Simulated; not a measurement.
# C(001) (Cmme bulk, slab 10 Å thick) with one adsorbed Cu in a 2 × 2 cell: simulated STM, part 2 of 4

Aim: relax C(001) (Cmme bulk, slab 10 Å thick) with one adsorbed Cu in a 2 × 2 cell, then simulate its STM images at several biases, and see how charge moves on adsorption.

DFT PBE+D3(BJ), scalar-relativistic, plane waves, PAW. Earlier steps stand in the parts before.

**3. Densities by energy window**

The windows are in eV from the zero of bias; a denser mesh resolves them.

input.yaml reads:

```yaml
crystal:
  lattice:
    - [4.91219188, 0.0, 0.0]
    - [-2.45609594, 4.25412364, 0.0]
    - [0.0, 0.0, 29.764915581]
  atoms:
    - { symbol: C, position: [0.29168973, 0.08337946, 0.2855711106] }
    - { symbol: C, position: [0.29168973, 0.58337946, 0.2855711106] }
    - { symbol: C, position: [0.79168973, 0.08337946, 0.2855711106] }
    - { symbol: C, position: [0.79168973, 0.58337946, 0.2855711106] }
    - { symbol: C, position: [0.45831027, 0.41662054, 0.2855711106] }
    - { symbol: C, position: [0.45831027, 0.91662054, 0.2855711106] }
    - { symbol: C, position: [0.95831027, 0.41662054, 0.2855711106] }
    - { symbol: C, position: [0.95831027, 0.91662054, 0.2855711106] }
    - { symbol: C, position: [0.04168973, 0.08337946, 0.4075821296] }
    - { symbol: C, position: [0.04168973, 0.58337946, 0.4075821296] }
    - { symbol: C, position: [0.54168973, 0.08337946, 0.4075821296] }
    - { symbol: C, position: [0.54168973, 0.58337946, 0.4075821296] }
    - { symbol: C, position: [0.20831027, 0.41662054, 0.4075821296] }
    - { symbol: C, position: [0.20831027, 0.91662054, 0.4075821296] }
    - { symbol: C, position: [0.70831027, 0.41662054, 0.4075821296] }
    - { symbol: C, position: [0.70831027, 0.91662054, 0.4075821296] }
    - { symbol: C, position: [0.2917096706, 0.0834488131, 0.5216928326] }
    - { symbol: C, position: [0.2917251085, 0.5834502169, 0.521684907] }
    - { symbol: C, position: [0.7917391426, 0.0834488131, 0.5216928326] }
    - { symbol: C, position: [0.7917377236, 0.5834754472, 0.5217166349] }
    - { symbol: C, position: [0.4582608574, 0.4165511869, 0.5216928326] }
    - { symbol: C, position: [0.4582622764, 0.9165245528, 0.5217166349] }
    - { symbol: C, position: [0.9582903294, 0.4165511869, 0.5216928326] }
    - { symbol: C, position: [0.9582748915, 0.9165497831, 0.521684907] }
    - { symbol: C, position: [0.0417322524, 0.0834645047, 0.6356320812] }
    - { symbol: C, position: [0.0433686965, 0.5846215766, 0.6355292559] }
    - { symbol: C, position: [0.540760212, 0.0815204241, 0.63766706] }
    - { symbol: C, position: [0.5412528801, 0.5846215766, 0.6355292559] }
    - { symbol: C, position: [0.2082677476, 0.4165354953, 0.6356320812] }
    - { symbol: C, position: [0.2066313035, 0.9153784234, 0.6355292559] }
    - { symbol: C, position: [0.709239788, 0.4184795759, 0.63766706] }
    - { symbol: C, position: [0.7087471199, 0.9153784234, 0.6355292559] }
    - { symbol: Cu, position: [0.625, 0.25, 0.7073648437] }
basis:
  ecutwfc: 600.0
  fft_grid_basis: typed
kpoints:
  mp_grid: { grid: [15, 15, 1] }
hamiltonian:
  xc: pbe
  dispersion: d3bj
  pseudopotentials: { kind: paw }
scf:
  occupations: { method: gaussian, width: 0.1 }
output:
  forces: true
  eigenvalues: true
  band_densities:
    - { e_range: [-2.0, -1.0] }
    - { e_range: [-1.0, -0.5] }
    - { e_range: [-0.5, -0.25] }
    - { e_range: [-0.25, 0.0] }
    - { e_range: [0.0, 0.25] }
    - { e_range: [0.25, 0.5] }
    - { e_range: [0.5, 1.0] }
    - { e_range: [1.0, 1.5] }
  band_residual_tolerance: 1.0e-05
  write_potential: true
  elf: true
  write_density: true
  volumetric_format: npy
efield:
  axis: 3
  dipole_correction: true
  ramp_width: 0.04
checkpoint:
  read: start.run
  write: ck
  compress: false
  write_wavefunctions: false
  write_every: 100000
```

Launch:

```bash
$ dft run input.yaml --threads 4 --pin off --max-ram 8847MiB --backend cpu --events-out ev --progress --plain --runs-dir out
```

Log:

```text
Warning: checkpoint.read: spin treatment differs: saved collinear, current unpolarized; the saved charge density seeds this run and the saved magnetisation is not carried: this deck is unpolarised; the saved density holds an absolute magnetisation of 3.2e-1 μB; saved orbitals and DFT+U occupations are not carried; the saved PAW projector densities are carried summed over spin
Warning: RAYON_NUM_THREADS=4 ignored (pool sized by the plan → 4); use --threads N
Engine: dft, x86_64-unknown-linux-gnu
Pseudopotentials: kind: paw
Pseudopotential: C, paw, valence charge 4, recommended cutoff 420 eV (normal), C.paw
Pseudopotential: Cu, paw, valence charge 19, recommended cutoff 420 eV (normal), Cu.paw
Functional definition: PBE
  parameter kappa = 0.804
  parameter beta = 0.06672455060314922
  exchange = pbe_x(kappa = kappa, mu = beta*pi^2/3)
  correlation = pbe_c(beta = beta)
Crystal: 33 atoms, lattice volume = 622.000 Å³
Basis set: ecut = 600 eV, 20711 PW (Γ), exchange–correlation on 80×80×480 points (8 copies of the dense FFT grid, shifted against one another)
Bands: 107, of which v1, the nominal top of the filled ones, is band 74 counted from 1 (73 counted from 0)
Symmetry: 4 space group operations
Space group: Cmm2 (ITA 35), of the structure as read, at distance tolerance 8.5e-5 Å
k-points: 64 of 225
Non-local potential: C, projectors of the file, l = 0: 2, l = 1: 2, l = 2: 1
Non-local potential: Cu, projectors of the file, l = 0: 3, l = 1: 2, l = 2: 3, l = 3: 1
PAW form: soft (Blöchl's): semilocal exchange-correlation on the pseudo side does not see the compensation charge
PAW one-centre angular grid: C, 110 points (default); XC on 64 Gauss nodes
PAW one-centre angular grid: Cu, 590 points (default); XC on 64 Gauss nodes
Initial density: read from a saved state, or passed on in memory by an earlier SCF of this step, an earlier step, the calling program or the single point that the run made first
Initial wavefunctions: pseudopotential atomic-orbital guess
Functional: x = pbe(κ = 0.804, μ = 0.2195149727645171), c = pbe(β = 0.06672455060314922)
iter 1 solved again at ethr=8.70e-6 eV; its pass at ethr=3.10e-3 eV (dr2=1.28e-2 eV) is discarded
SCF iter   1: F=—  HF=-14656.485833 eV  |F-HF|=—  |Δ(HF+E_count)|=         —  Δρ=3.89e-4  dr2=1.33e-2  ethr=8.70e-6  p=-0.001 e·Å  D=-2.19e-4 V/Å  ΔV_dip=0.01 eV  dr2_dipole=3.29e-3  V_vac-E_F(+/−)=4.24/4.23 eV  ⟨swp⟩=10.4  Hψ=73190  notcnv=0  defer=100
efield: sawtooth ramp at fractional position 0.9800 (handed on by an earlier solve), width 0.0400; the density the first Hamiltonian is built on has a dipole p = -0.001 e·Å; the dipole correction subtracts the counter field D = -2.19e-4 V/Å, which shifts the + side's vacuum level by +0.01 eV against the − side's; the planar-averaged density in the ramp window peaks in size at 9.2e-7 e/Å³
preconditioner: auto → LDOS  [metal: Δε(μ)=0.021 eV  Ē_g=14.202 eV  σ=0.100 eV  W_gap=0.12  n_scr=110 (ndim 8)  ℏωp=17.6 eV  f_vac=0.493  D(μ)=1.98/eV (n_scr^D=6)  β→1.0]
SCF iter   2: F=—  HF=-14656.483761 eV  |F-HF|=—  |Δ(HF+E_count)|=   2.07e-3  Δρ=2.72e-4  dr2=3.21e-3  ethr=8.70e-6  p=-0.003 e·Å  D=-8.46e-4 V/Å  ΔV_dip=0.03 eV  dr2_dipole=1.39e-4  V_vac-E_F(+/−)=4.23/4.21 eV  ⟨swp⟩=2.2  Hψ=10528  notcnv=0  defer=224
SCF iter   3: F=—  HF=-14656.483382 eV  |F-HF|=—  |Δ(HF+E_count)|=   3.79e-4  Δρ=2.54e-4  dr2=9.66e-4  ethr=2.18e-6  p=-0.006 e·Å  D=-1.72e-3 V/Å  ΔV_dip=0.05 eV  dr2_dipole=1.46e-6  V_vac-E_F(+/−)=4.23/4.18 eV  ⟨swp⟩=2.0  Hψ=9006  notcnv=0  defer=237
SCF iter   4: F=—  HF=-14656.483152 eV  |F-HF|=—  |Δ(HF+E_count)|=   2.30e-4  Δρ=1.28e-4  dr2=1.01e-4  ethr=6.57e-7  p=-0.005 e·Å  D=-1.35e-3 V/Å  ΔV_dip=0.04 eV  dr2_dipole=6.44e-6  V_vac-E_F(+/−)=4.23/4.19 eV  ⟨swp⟩=2.0  Hψ=8241  notcnv=0  defer=237
SCF iter   5: F=—  HF=-14656.483129 eV  |F-HF|=—  |Δ(HF+E_count)|=   2.29e-5  Δρ=6.15e-5  dr2=1.87e-5  ethr=6.87e-8  p=-0.004 e·Å  D=-1.27e-3 V/Å  ΔV_dip=0.04 eV  dr2_dipole=6.78e-7  V_vac-E_F(+/−)=4.23/4.19 eV  ⟨swp⟩=2.0  Hψ=9824  notcnv=0  defer=237
SCF iter   6: F=—  HF=-14656.483508 eV  |F-HF|=—  |Δ(HF+E_count)|=   3.79e-4  Δρ=1.47e-5  dr2=4.98e-6  ethr=1.27e-8  p=-0.004 e·Å  D=-1.24e-3 V/Å  ΔV_dip=0.04 eV  dr2_dipole=6.97e-7  V_vac-E_F(+/−)=4.23/4.19 eV  ⟨swp⟩=2.0  Hψ=9870  notcnv=0  defer=235
SCF iter   7: F=—  HF=-14656.483509 eV  |F-HF|=—  |Δ(HF+E_count)|=   1.14e-6  Δρ=6.81e-6  dr2=1.07e-6  ethr=3.39e-9  p=-0.004 e·Å  D=-1.24e-3 V/Å  ΔV_dip=0.04 eV  dr2_dipole=1.96e-7  V_vac-E_F(+/−)=4.23/4.19 eV  ⟨swp⟩=2.0  Hψ=7775  notcnv=0  defer=235
SCF iter   8: F=—  HF=-14656.483510 eV  |F-HF|=—  |Δ(HF+E_count)|=   3.96e-7  Δρ=2.24e-6  dr2=1.02e-7  ethr=7.30e-10  p=-0.004 e·Å  D=-1.20e-3 V/Å  ΔV_dip=0.04 eV  dr2_dipole=1.14e-10  V_vac-E_F(+/−)=4.23/4.19 eV  ⟨swp⟩=2.3  Hψ=7941  notcnv=0  defer=235
SCF iter   9: F=-14656.483510 eV  HF=-14656.483510 eV  |F-HF|=1.89e-8  |Δ(HF+E_count)|=   6.60e-8  Δρ=1.19e-6  dr2=1.93e-8  ethr=6.80e-11  p=-0.004 e·Å  D=-1.20e-3 V/Å  ΔV_dip=0.04 eV  dr2_dipole=1.17e-9  V_vac-E_F(+/−)=4.23/4.19 eV  ⟨swp⟩=41.2  Hψ=79394  notcnv=0
SCF 1 converged in 9 iterations: F = -14656.483510 eV  dr2 = 1.93e-8
WARN: The output density's exchange-correlation potential varies sharply where the density is thin. Do not read a vacuum level from v_tot or v_xc, or from such a field of the output density. On a cell that repeats whose density bears no net charge and no dipole along the vacuum's axis use v_es (v_loc + v_h of the components); under efield.dipole_correction with no amplitude use v_es + v_field, which holds any external_charges[].barrier, or the levels of the report's work_function block, which leave it out; under a non-zero efield.amplitude the vacuum is tilted and has no level; on a cell that repeats and bears such a dipole with no correction it is tilted too, and efield.dipole_correction with no amplitude gives each side of its ramp a level where efield: is served; in a cell that repeats whose density bears a net charge (total_charge, or a fill off its count) it is curved and has none; of a slab under crystal.periodic whose density bears no net charge use v_es, which has a level on each side, short of where the two are joined; of another it falls or rises all the way out and has none; of a slab beside external_charges read slab_vacuum_level instead, which it has where they leave it neutral. The grid or the basis barely resolves most such structure, and the values can differ between equally converged runs; as a rule a tighter scf.convergence.dr2_threshold does not remove it. Where the density itself ripples (under the LDA too) a higher basis.ecutwfc lessens it. The files hold the spikes' plane waves up to the density's cutoff. Files: v_tot_of_output_density and the like, and their columns of v_z.tsv (output.write_potential); v_xc_of_output_density and the like, and their columns of v_comp_z.tsv (output.write_potential_components). Measured: with its Gaussian average of σ = 0.25 Å subtracted twice, the exchange-correlation potential is over 0.1 eV at 2 of the grid points where the equally averaged density (valence and model cores) is under 1e-3 e/Å³, and 0.101 eV at the most among them, at an averaged density of 2.6e-9 e/Å³. The input density's (outcome.potential() and, of a run that writes arrays, v_tot and v_xc) is over 0.1 eV, so measured, at 9 points of its own thin density, 0.121 eV at the most. See output.write_potential in the manual, Limitations
SCF converged after 9 iterations
Free energy (F): -14656.483510 eV
Harris-Foulkes:  -14656.483510 eV  (|F-HF|=1.89e-8)
Internal energy: -14656.473785 eV  (E = F + TS)
E sigma→0 (E₀):  -14656.478648 eV
Entropy (-TS):   -0.009725 eV (-0.295 meV/atom)
Fermi energy:    1.435924 eV
Dipole field:    D = -0.001225 V/Å  (p = -0.004212 e·Å, saw-weighted, corrected)
Work function:   Φ+ = 4.2295 eV   Φ− = 4.1930 eV
Levels:          The Fermi level and band energies are counted from a zero that moves with the ramp; work functions are not
--- Per-component energies (eV) ---
  E_band       = -1663.311877
  E_kinetic    = 3221.041107
  E_local      = -123211.880473  (includes V_loc(G=0)·N_el)
  E_nonlocal   = 1283.867533
  E_hartree    = 59879.157285
  E_xc         = -1624.582070
  E_vxc        = -2015.772492  (∫ρ·V_xc dr)
  E_paw        = -4858.161245  (= ΣΔE_a)
  E_vpaw       = -698.863923  (= ΣTr[D̂ρ^β])
  E_aug_tail   = 0.000181  (compensation charges beyond the density's cutoff)
  E_efield     = 0.000003  (sawtooth field / dipole correction)
  E_vefield    = -0.030265  (∫n·V_field dr)
  E_ewald      = 50658.597387
  E_disp       = -4.513491  (pairwise vdW)
  E_smearing   = -0.009725  (= −TS)
  E_closure    = 0.000000  (closes the sum)
  Σ components = -14656.483510   (vs F -14656.483510, Δ=0.00e0)
--- Forces (eV/Å), atoms counted from 1 ---
  atom   1  C     -0.00000136    -0.02327517     0.02098989
  atom   2  C      0.00000000    -0.02327298     0.02099119
  atom   3  C      0.00000136    -0.02327517     0.02098989
  atom   4  C      0.00000000    -0.02327138     0.02098926
  atom   5  C     -0.00000136     0.02327517     0.02098989
  atom   6  C      0.00000000     0.02327138     0.02098926
  atom   7  C      0.00000136     0.02327517     0.02098989
  atom   8  C      0.00000000     0.02327298     0.02099119
  atom   9  C      0.00000000    -0.01761746    -0.02249909
  atom  10  C      0.00007957    -0.01755459    -0.02258969
  atom  11  C      0.00000000    -0.01796232    -0.02206533
  atom  12  C     -0.00007957    -0.01755459    -0.02258969
  atom  13  C      0.00000000     0.01761746    -0.02249909
  atom  14  C     -0.00007957     0.01755459    -0.02258969
  atom  15  C      0.00000000     0.01796232    -0.02206533
  atom  16  C      0.00007957     0.01755459    -0.02258969
  atom  17  C     -0.00033046    -0.05303986     0.00237005
  atom  18  C      0.00000000    -0.05513822     0.00338430
  atom  19  C      0.00033046    -0.05303986     0.00237005
  atom  20  C      0.00000000    -0.05487813     0.00191112
  atom  21  C     -0.00033046     0.05303986     0.00237005
  atom  22  C      0.00000000     0.05487813     0.00191112
  atom  23  C      0.00033046     0.05303986     0.00237005
  atom  24  C      0.00000000     0.05513822     0.00338430
  atom  25  C      0.00000000     0.04405685     0.00156045
  atom  26  C     -0.00082048     0.04182310    -0.01588218
  atom  27  C      0.00000000     0.01025842     0.02908746
  atom  28  C      0.00082048     0.04182310    -0.01588218
  atom  29  C      0.00000000    -0.04405685     0.00156045
  atom  30  C      0.00082048    -0.04182310    -0.01588218
  atom  31  C      0.00000000    -0.01025842     0.02908746
  atom  32  C     -0.00082048    -0.04182310    -0.01588218
  atom  33  Cu     0.00000000     0.00000000    -0.00627112
  max |Σ_I F_I| component: 1.15e-7 eV/Å
--- Band table (eV; the first three rows and the last of 64) ---
  k-point 0: bands = ["-110.5123", "-68.0460", "-67.9113", "-67.8378", "-18.9056", "-18.4332", "-18.2710", "-18.1873", "-13.6836", "-13.5747", "-13.5489", "-13.1219", "-13.1199", "-13.1191", "-12.9871", "-12.9871", "-12.9749", "-12.9149", "-12.9149", "-12.9004", "-12.6125", "-12.5562", "-12.5506", "-12.1286", "-12.1040", "-12.1030", "-11.9824", "-11.9786", "-11.9785", "-11.9105", "-11.9105", "-11.9094", "-7.4660", "-6.8268", "-6.3103", "-5.7842", "-5.7145", "-5.7126", "-5.6825", "-5.2537", "-5.2533", "-5.2432", "-5.1247", "-5.1246", "-5.1196", "-5.0571", "-5.0571", "-5.0523", "-2.6302", "-2.3135", "-2.2906", "-2.1183", "-1.8413", "-1.8093", "-1.7052", "-1.6924", "-1.6589", "-1.6381", "-1.6256", "-1.4676", "-1.2605", "-1.2521", "-1.0987", "-1.0981", "-1.0458", "-0.9936", "-0.9935", "-0.8272", "-0.7402", "-0.6928", "-0.5243", "-0.4985", "-0.4173", "0.8114", "2.2035", "2.3623", "2.3962", "2.6453", "2.9312", "2.9379", "3.0565", "3.0641", "3.0647", "3.1152", "3.1154", "3.4684", "4.8624", "5.1394", "5.9029", "5.9795", "7.0177", "7.1265", "7.7143", "7.7933", "8.2199", "8.2893", "8.3733", "8.4891", "8.6625", "8.6902", "8.6912", "8.8056", "8.8237", "8.8237", "8.8414", "8.8976", "8.8976"]
  k-point 1: bands = ["-110.5123", "-68.0460", "-67.9113", "-67.8378", "-18.8791", "-18.4067", "-18.2446", "-18.1609", "-13.9874", "-13.7359", "-13.6506", "-13.4969", "-13.3492", "-13.2743", "-13.2206", "-13.2206", "-13.0830", "-13.0830", "-13.0107", "-13.0107", "-12.4442", "-12.4096", "-12.1807", "-11.9662", "-11.9654", "-11.8343", "-11.8343", "-11.7645", "-11.7645", "-11.7136", "-11.5689", "-11.4962", "-7.4342", "-6.7951", "-6.2790", "-5.8087", "-5.7945", "-5.7430", "-5.6560", "-5.3360", "-5.3356", "-5.2167", "-5.2067", "-5.2067", "-5.1391", "-5.1391", "-5.0931", "-5.0258", "-2.7348", "-2.3685", "-2.3662", "-2.1815", "-1.9503", "-1.8679", "-1.8144", "-1.7508", "-1.7473", "-1.6994", "-1.6840", "-1.6341", "-1.3068", "-1.2970", "-1.2076", "-1.1039", "-1.1028", "-0.9851", "-0.9849", "-0.8402", "-0.8210", "-0.7467", "-0.5256", "-0.5016", "-0.4859", "0.8616", "2.3882", "2.4178", "2.4371", "2.8554", "2.9558", "2.9586", "3.0917", "3.0929", "3.2103", "3.2120", "3.2624", "3.6625", "4.8978", "5.1754", "5.9343", "6.0155", "7.0517", "7.1304", "7.5677", "7.6587", "8.2342", "8.2986", "8.4796", "8.5332", "8.6764", "8.8125", "8.8134", "8.8541", "8.9257", "8.9465", "8.9465", "8.9511", "9.0211"]
  k-point 2: bands = ["-110.5123", "-68.0460", "-67.9113", "-67.8378", "-18.7998", "-18.3272", "-18.1653", "-18.0819", "-14.5869", "-14.1073", "-13.9574", "-13.9373", "-13.8810", "-13.8560", "-13.4258", "-13.4254", "-13.2830", "-13.2830", "-13.2097", "-13.2097", "-12.1171", "-12.0775", "-11.6380", "-11.6367", "-11.5004", "-11.5002", "-11.4597", "-11.4291", "-11.4291", "-10.9870", "-10.8439", "-10.7719", "-7.3393", "-6.7001", "-6.1874", "-6.0426", "-6.0299", "-5.6547", "-5.5772", "-5.5728", "-5.5723", "-5.4428", "-5.4428", "-5.3751", "-5.3751", "-5.1375", "-5.0140", "-4.9467", "-3.0428", "-2.6398", "-2.5266", "-2.3067", "-2.2665", "-2.1310", "-2.0638", "-2.0451", "-2.0355", "-1.9178", "-1.8510", "-1.8025", "-1.6166", "-1.4153", "-1.3830", "-1.2189", "-1.1427", "-1.1352", "-0.9711", "-0.9696", "-0.8036", "-0.7852", "-0.5964", "-0.5299", "-0.4910", "0.9741", "2.5016", "2.5556", "2.9382", "3.0392", "3.0401", "3.2212", "3.2245", "3.4028", "3.4130", "3.4240", "3.8005", "4.1731", "5.0042", "5.2841", "6.0228", "6.1235", "6.8497", "7.1561", "7.3558", "7.4968", "8.2747", "8.6093", "8.6336", "8.7174", "8.8111", "8.8924", "8.9854", "9.0525", "9.1680", "9.1688", "9.2663", "9.3038", "9.3039"]
  k-point 63: bands = ["-110.5123", "-68.0460", "-67.9113", "-67.8378", "-17.9347", "-17.4577", "-17.2986", "-17.2171", "-16.3714", "-15.9852", "-15.9018", "-15.7480", "-15.6696", "-15.5201", "-15.3672", "-15.2895", "-12.8572", "-12.4046", "-12.2607", "-12.1875", "-11.7778", "-11.2748", "-11.1336", "-11.0622", "-8.8372", "-8.7285", "-8.4319", "-8.3448", "-8.2945", "-8.2119", "-8.1655", "-8.1425", "-8.0965", "-7.9629", "-7.8301", "-7.7608", "-6.3241", "-6.2599", "-5.8017", "-5.6856", "-5.6721", "-5.6444", "-5.6041", "-5.2060", "-5.1905", "-5.1635", "-5.0613", "-4.9935", "-4.7438", "-4.6755", "-4.6203", "-4.5527", "-4.4870", "-4.2039", "-3.9297", "-3.8184", "-3.7154", "-3.5807", "-3.5131", "-3.3998", "-3.3631", "-2.9468", "-2.9186", "-2.5087", "-1.4369", "-0.8162", "-0.7069", "-0.6301", "-0.6084", "-0.4098", "-0.0563", "0.1814", "0.4816", "1.3703", "2.1192", "2.2849", "2.4671", "2.6040", "4.5598", "5.0698", "5.7515", "5.7898", "6.0028", "6.1496", "6.1715", "6.2394", "6.3497", "6.4666", "6.5941", "6.7551", "7.1686", "7.2988", "8.1740", "8.2904", "8.3947", "8.6053", "8.7959", "9.0600", "9.1717", "9.2968", "9.4658", "9.5677", "9.6731", "9.6947", "9.7367", "9.7686", "9.9789"]
--- Band densities, each state counted as filled ---
  window                                       electrons  max residual (eV)  cut levels
  e_range: [-2, -1]                             4.880000             3.2e-9           0
  e_range: [-1, -0.5]                           0.702222             3.3e-9           0
  e_range: [-0.5, -0.25]                        0.337778             3.5e-9           0
  e_range: [-0.25, 0]                           0.586667             3.5e-9           0
  e_range: [0, 0.25]                            0.480000             2.1e-6           0
  e_range: [0.25, 0.5]                          0.888889             3.2e-6           0
  e_range: [0.5, 1]                             1.946667             3.3e-6           0
  e_range: [1, 1.5]                             2.577778             3.0e-6           0
```

Wall time 7.2 min (4 threads of AMD EPYC 7R43 (Zen 3), shared host); peak memory 5.8 GiB.

Read from this run: work function 4.23 eV (top face), 4.19 eV (bottom face).

band_densities.tsv:

```
# window	n_electrons	max_residual_ev	n_cut_levels
# fermi_ev = 1.435924
# range_zeros_ev = 1.435924
# range_zeros_ev: from where a range's energies are measured, in spin up and in spin down where the run solves two channels
e_range_-2_-1	4.880000	3.222e-9	0
e_range_-1_-0.5	0.702222	3.313e-9	0
e_range_-0.5_-0.25	0.337778	3.525e-9	0
e_range_-0.25_0	0.586667	3.518e-9	0
e_range_0_0.25	0.480000	2.089e-6	0
e_range_0.25_0.5	0.888889	3.177e-6	0
e_range_0.5_1	1.946667	3.302e-6	0
e_range_1_1.5	2.577778	3.040e-6	0
```

(Continued in part 3 of 4.)
